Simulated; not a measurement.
# CH4GeOSi: single points with varied inputs

How do the results and run time of CH4GeOSi respond when the settings are drawn wide?

Computed with an electronic-structure code, Gaussian basis. Level: the settings change from run to run.

### Step 1. The geometry

An earlier PBE0-D4 in a triple-zeta def2 set relaxation fixed the geometry.

8 atoms, charge 0, spin multiplicity 1.

Atoms are counted from 1 here; the program's logs count them from 0.

Bond lengths: O1–C2 1.127 Å, C2–Si3 2.011 Å, Si3–Ge4 2.356 Å, Si3–H5 1.489 Å, Si3–H6 1.488 Å, Ge4–H7 1.707 Å, Ge4–H8 1.596 Å. Angles: O1–C2–Si3 159.5°, C2–Si3–Ge4 112.6°, C2–Si3–H5 92.0°, C2–Si3–H6 92.4°, Ge4–Si3–H5 118.5°, Ge4–Si3–H6 125.4°, H5–Si3–H6 107.6°, Si3–Ge4–H7 53.2°, Si3–Ge4–H8 83.3°, H7–Ge4–H8 85.8°.

### Step 2. wB97/6-31G*

This run has atoms shaken by 0.08 Å, relativity set to scalar.

The input, in.yaml:

```yaml
crystal:
  periodic: [false, false, false]
  atoms:
    - {symbol: O, position_ang: [1.931451, 0.038955, 2.004754]}
    - {symbol: C, position_ang: [1.283064, 0.436524, 1.334259]}
    - {symbol: Si, position_ang: [0.007087, 0.444052, -0.238045]}
    - {symbol: Ge, position_ang: [-0.514165, -1.691425, -1.129227]}
    - {symbol: H, position_ang: [0.995156, 1.336508, -1.082601]}
    - {symbol: H, position_ang: [-0.965669, 1.320090, 0.484766]}
    - {symbol: H, position_ang: [-1.117009, -0.229103, -1.651773]}
    - {symbol: H, position_ang: [-1.551810, -1.691394, 0.132744]}
basis:
  gaussian: {orbitals: "6-31G*"}
hamiltonian: {xc: {name: wB97}, pseudopotentials: {relativity: scalar}}
output: {forces: true}
```

Launch:

```
> dft run in.yaml --threads 2 --pin off --events-out ev --progress --plain --max-ram 4352MiB
```

Log (excerpt; [...] marks lines left out):

```text
Functional definition: wB97
  name "wB97"
  cite "Chai & Head-Gordon, J. Chem. Phys. 128, 084106 (2008) doi:10.1063/1.2834918"
  cite "Becke, J. Chem. Phys. 107, 8554 (1997) doi:10.1063/1.475007"
[...]
  # The coefficients of nought are those of the uniform gas.
[...]
      + integral(e_c_pw_opposite_spin*poly(b97_u_opposite, 1, cos1, cos2, cos3, cos4))
1039 factors; their error is unknown
326 factors; integrals over basis functions are off by at most 1.8e-5 eV
[...]
mean field -68025.86224938 eV, -2499.9043280793 hartree, gradient 3.5e-5 eV, S^2 0.000000; 0 other end points of the search recorded, 0 dependent functions left out
[...]
reference -68025.86223950 eV, -2499.9043277161 hartree; 32, 32 occupied and 60, 60 virtual orbitals, 1039 factors
Total energy: -68025.86223950 eV, -2499.9043277161 hartree
Relativity: scalar
Atom 0 at     1.931451     0.038955     2.004754 Å, force    15.243547    -9.110797    15.907937 eV/Å
Atom 1 at     1.283064     0.436524     1.334259 Å, force   -14.683499     9.005056   -15.423033 eV/Å
Atom 2 at     0.007087     0.444052    -0.238045 Å, force     0.483316     0.405656    -1.125441 eV/Å
Atom 3 at    -0.514165    -1.691425    -1.129227 Å, force     0.144913    -0.003618     0.767706 eV/Å
Atom 4 at     0.995156     1.336508    -1.082601 Å, force    -0.945446    -0.570333     0.766520 eV/Å
Atom 5 at    -0.965669     1.320090     0.484766 Å, force     0.132036    -0.037113    -0.185190 eV/Å
Atom 6 at    -1.117009    -0.229103    -1.651773 Å, force    -0.439529     0.249497    -0.146366 eV/Å
Atom 7 at    -1.551810    -1.691394     0.132744 Å, force     0.064663     0.061651    -0.562133 eV/Å
Dipole moment:     0.461114     0.445613     0.651525 e Å
```

It took 4.5 s on 2 threads of Arm Neoverse V2, shared host.

Largest force 23.842 eV/Å, dipole 4.39 D.

### Step 3. HF/def2-SVPD

This run has atoms shaken by 0.03 Å, relativity set to none.

The input, in.yaml:

```yaml
crystal:
  periodic: [false, false, false]
  atoms:
    - {symbol: O, position_ang: [2.019366, -0.021642, 2.095612]}
    - {symbol: C, position_ang: [1.322892, 0.393442, 1.292761]}
    - {symbol: Si, position_ang: [-0.060836, 0.426773, -0.178589]}
    - {symbol: Ge, position_ang: [-0.436167, -1.671297, -1.064613]}
    - {symbol: H, position_ang: [0.885200, 1.344549, -0.985640]}
    - {symbol: H, position_ang: [-0.940719, 1.259871, 0.553540]}
    - {symbol: H, position_ang: [-1.108501, -0.252914, -1.627046]}
    - {symbol: H, position_ang: [-1.666542, -1.654284, -0.008998]}
basis:
  gaussian: {orbitals: def2-SVPD}
hamiltonian: {xc: {name: HF}, pseudopotentials: {relativity: none}}
```

Launched as before.

Log:

```text
Functional definition: HF
  name "HF"
  cite "Fock, Z. Phys. 61, 126 (1930) doi:10.1007/BF01340294"
  parent pbe
  exchange = exact_x
  correlation = 0
1478 factors; their error is unknown
mean field evaluation 1: about -67448.6737 eV, gradient 3.1e1 eV
mean field evaluation 2: about -67449.8812 eV, gradient 2.6e1 eV
mean field evaluation 4: about -67451.2053 eV, gradient 8.5e-1 eV
mean field evaluation 8: about -67452.3254 eV, gradient 4.2e-1 eV
mean field -67452.32561601 eV, -2478.8272455598 hartree, gradient 2.9e-5 eV, S^2 0.000000; 0 other end points of the search recorded, 0 dependent functions left out
reference -67452.32561601 eV, -2478.8272455598 hartree; 32, 32 occupied and 105, 105 virtual orbitals, 1478 factors
Total energy: -67452.32561601 eV, -2478.8272455598 hartree
```

Wall time 0.9 s (2 threads of Arm Neoverse V2, shared host).

### Step 4. BLYP/x2c-TZVPPall

Options: charge -1, multiplicity 2, coordinates scaled by 1.12, the search for lower states set to light.

The input, in.yaml:

```yaml
crystal:
  periodic: [false, false, false]
  atoms:
    - {symbol: O, position_ang: [2.247918, -0.022734, 2.340168]}
    - {symbol: C, position_ang: [1.468635, 0.449742, 1.466077]}
    - {symbol: Si, position_ang: [0.008806, 0.507963, -0.248493]}
    - {symbol: Ge, position_ang: [-0.500531, -1.889137, -1.226476]}
    - {symbol: H, position_ang: [0.989451, 1.532280, -1.125236]}
    - {symbol: H, position_ang: [-1.066959, 1.448768, 0.607925]}
    - {symbol: H, position_ang: [-1.213042, -0.225548, -1.843166]}
    - {symbol: H, position_ang: [-1.831015, -1.865172, -0.033296]}
basis:
  gaussian: {orbitals: x2c-TZVPPall}
total_charge: -1
magnetization: {spin_polarized: true, initial_magnetization: 1}
hamiltonian: {xc: {name: BLYP}}
scf: {lower_state_search: light}
output: {forces: true}
```

Same command.

Log (excerpt; [...] marks lines left out):

```text
Functional definition: BLYP
  name "BLYP"
  cite "Becke, Phys. Rev. A 38, 3098 (1988) doi:10.1103/PhysRevA.38.3098"
  cite "Lee, Yang & Parr, Phys. Rev. B 37, 785 (1988) doi:10.1103/PhysRevB.37.785"
[...]
1249 factors; their error is unknown
[...]
mean field -68158.14331633 eV, -2504.7655676264 hartree, gradient 4.6e-6 eV, S^2 0.755109; 5 other end points of the search recorded, 0 dependent functions left out
[...]
reference -68158.14369270 eV, -2504.7655814578 hartree; 33, 32 occupied and 175, 176 virtual orbitals, 1249 factors
Total energy: -68158.14369270 eV, -2504.7655814578 hartree
Relativity: scalar
Atom 0 at     2.247918    -0.022734     2.340168 Å, force    -3.035860     0.868302    -3.396943 eV/Å
Atom 1 at     1.468635     0.449742     1.466077 Å, force     2.393045     0.182815     2.707640 eV/Å
Atom 2 at     0.008806     0.507963    -0.248493 Å, force     0.921945    -0.318294     0.926417 eV/Å
Atom 3 at    -0.500531    -1.889137    -1.226476 Å, force    -1.367865     1.871687     0.548808 eV/Å
Atom 4 at     0.989451     1.532280    -1.125236 Å, force    -1.140458    -0.899131     0.903254 eV/Å
Atom 5 at    -1.066959     1.448768     0.607925 Å, force     1.123369    -0.813160    -1.029182 eV/Å
Atom 6 at    -1.213042    -0.225548    -1.843166 Å, force     0.229850    -0.809682     0.148364 eV/Å
Atom 7 at    -1.831015    -1.865172    -0.033296 Å, force     0.875972    -0.082538    -0.808357 eV/Å
Dipole moment:    -0.003009    -0.343024    -0.346359 e Å
```

It took 11 s on 2 threads of Arm Neoverse V2, shared host.

Largest force 4.638 eV/Å, ⟨S²⟩ 0.755.

### Step 5. PBE0-DH/pcseg-2

This run has a point charge of 1.00 e beside it, the search for lower states set to full.

The input, in.yaml:

```yaml
crystal:
  periodic: [false, false, false]
  atoms:
    - {symbol: O, position_ang: [2.007070, -0.020298, 2.089436]}
    - {symbol: C, position_ang: [1.311281, 0.401555, 1.308998]}
    - {symbol: Si, position_ang: [0.007863, 0.453538, -0.221869]}
    - {symbol: Ge, position_ang: [-0.446903, -1.686730, -1.095068]}
    - {symbol: H, position_ang: [0.883439, 1.368107, -1.004675]}
    - {symbol: H, position_ang: [-0.952642, 1.293543, 0.542790]}
    - {symbol: H, position_ang: [-1.083073, -0.201382, -1.645684]}
    - {symbol: H, position_ang: [-1.634834, -1.665333, -0.029729]}
basis:
  gaussian: {orbitals: pcseg-2, point_charges: [{charge: 1.00, position_ang: [6.886, -0.655, 0.891]}]}
hamiltonian: {xc: {name: PBE0-DH}}
scf: {lower_state_search: full}
output: {forces: true}
```

Same command.

Log (excerpt; [...] marks lines left out):

```text
Functional definition: PBE0-DH
  name "PBE0-DH"
  cite "Brémond & Adamo, J. Chem. Phys. 135, 024106 (2011) doi:10.1063/1.3604569"
  cite "Perdew, Burke & Ernzerhof, Phys. Rev. Lett. 77, 3865 (1996) doi:10.1103/PhysRevLett.77.3865"
[...]
1184 factors; integrals over basis functions are off by at most 9.0e-4 eV
[...]
mean field -67524.41394588 eV, -2481.4764428193 hartree, gradient 3.2e-6 eV, S^2 0.000000; 0 other end points of the search recorded, 0 dependent functions left out
16 core orbitals not correlated: weight in the atoms' cores, before any rotation towards them, 1.000 or more for the frozen orbitals, at most 0.000 for the correlated occupied ones
reference -67524.41397040 eV, -2481.4764437206 hartree; 16, 16 occupied and 161, 161 virtual orbitals, 1184 factors
second order -23.42801518 eV of doubles, -0.00000000 eV of singles
[...]
Total energy: -67527.34247230 eV, -2481.5840641804 hartree
Atom 0 at     2.007070    -0.020298     2.089436 Å, force     0.019482    -0.012109    -0.078474 eV/Å
Atom 1 at     1.311281     0.401555     1.308998 Å, force    -0.012103     0.050055     0.117310 eV/Å
Atom 2 at     0.007863     0.453538    -0.221869 Å, force    -0.275620     0.110087    -0.164274 eV/Å
Atom 3 at    -0.446903    -1.686730    -1.095068 Å, force    -0.168411     0.117217     0.122739 eV/Å
Atom 4 at     0.883439     1.368107    -1.004675 Å, force    -0.008855    -0.075473     0.081803 eV/Å
Atom 5 at    -0.952642     1.293543     0.542790 Å, force     0.123582    -0.088337    -0.051163 eV/Å
Atom 6 at    -1.083073    -0.201382    -1.645684 Å, force     0.138817    -0.065437     0.104237 eV/Å
Atom 7 at    -1.634834    -1.665333    -0.029729 Å, force     0.172508    -0.017502    -0.127236 eV/Å
Dipole moment:     0.052921     0.320309     0.276010 e Å
```

It took 16 s on 2 threads of Arm Neoverse V2, shared host; peak memory 0.6 GiB.

Largest force 0.339 eV/Å, dipole 2.05 D.

### Step 6. revPBE/def2-TZVPD

Set apart from the defaults: charge +1, multiplicity 2, coordinates scaled by 0.92, a grid of angular degree 23.

The input, in.yaml:

```yaml
crystal:
  periodic: [false, false, false]
  atoms:
    - {symbol: O, position_ang: [1.846504, -0.018675, 1.922281]}
    - {symbol: C, position_ang: [1.206379, 0.369431, 1.204278]}
    - {symbol: Si, position_ang: [0.007234, 0.417255, -0.204120]}
    - {symbol: Ge, position_ang: [-0.411150, -1.551791, -1.007462]}
    - {symbol: H, position_ang: [0.812764, 1.258658, -0.924301]}
    - {symbol: H, position_ang: [-0.876430, 1.190059, 0.499367]}
    - {symbol: H, position_ang: [-0.996427, -0.185271, -1.514029]}
    - {symbol: H, position_ang: [-1.504048, -1.532106, -0.027350]}
basis:
  gaussian: {orbitals: def2-TZVPD, final_grid: {core_spheres: 8, valence_spheres: 7, degree: 23}}
total_charge: 1
magnetization: {spin_polarized: true, initial_magnetization: 1}
hamiltonian: {xc: {name: revPBE}}
output: {forces: true}
```

Launched as before.

Log (excerpt; [...] marks lines left out):

```text
Functional definition: revPBE
  name "revPBE"
  cite "Zhang & Yang, Phys. Rev. Lett. 80, 890 (1998) doi:10.1103/PhysRevLett.80.890"
  cite "Perdew, Burke & Ernzerhof, Phys. Rev. Lett. 77, 3865 (1996) doi:10.1103/PhysRevLett.77.3865"
[...]
1210 factors; their error is unknown
[...]
mean field -67527.62332224 eV, -2481.5943852251 hartree, gradient 3.8e-5 eV, S^2 0.754009; 3 other end points of the search recorded, 0 dependent functions left out
[...]
reference -67527.62337156 eV, -2481.5943870378 hartree; 32, 31 occupied and 178, 179 virtual orbitals, 1210 factors
Total energy: -67527.62337156 eV, -2481.5943870378 hartree
Atom 0 at     1.846504    -0.018675     1.922281 Å, force    10.178483    -5.664992    11.442374 eV/Å
Atom 1 at     1.206379     0.369431     1.204278 Å, force    -8.366764     5.124723    -9.477543 eV/Å
Atom 2 at     0.007234     0.417255    -0.204120 Å, force     1.143635     0.478244    -0.610218 eV/Å
Atom 3 at    -0.411150    -1.551791    -1.007462 Å, force     0.976902    -2.434233    -0.672940 eV/Å
Atom 4 at     0.812764     1.258658    -0.924301 Å, force     1.589750     1.679852    -1.701906 eV/Å
Atom 5 at    -0.876430     1.190059     0.499367 Å, force    -2.458670     1.074939     1.280041 eV/Å
Atom 6 at    -0.996427    -0.185271    -1.514029 Å, force    -1.098664     0.848186    -1.104122 eV/Å
Atom 7 at    -1.504048    -1.532106    -0.027350 Å, force    -1.964673    -1.106720     0.844313 eV/Å
Dipole moment:     0.090050     0.209387     0.150989 e Å
```

It took 7.5 s on 2 threads of Arm Neoverse V2, shared host.

Largest force 16.329 eV/Å, ⟨S²⟩ 0.754.

(Part 1 of 2 ends here.)
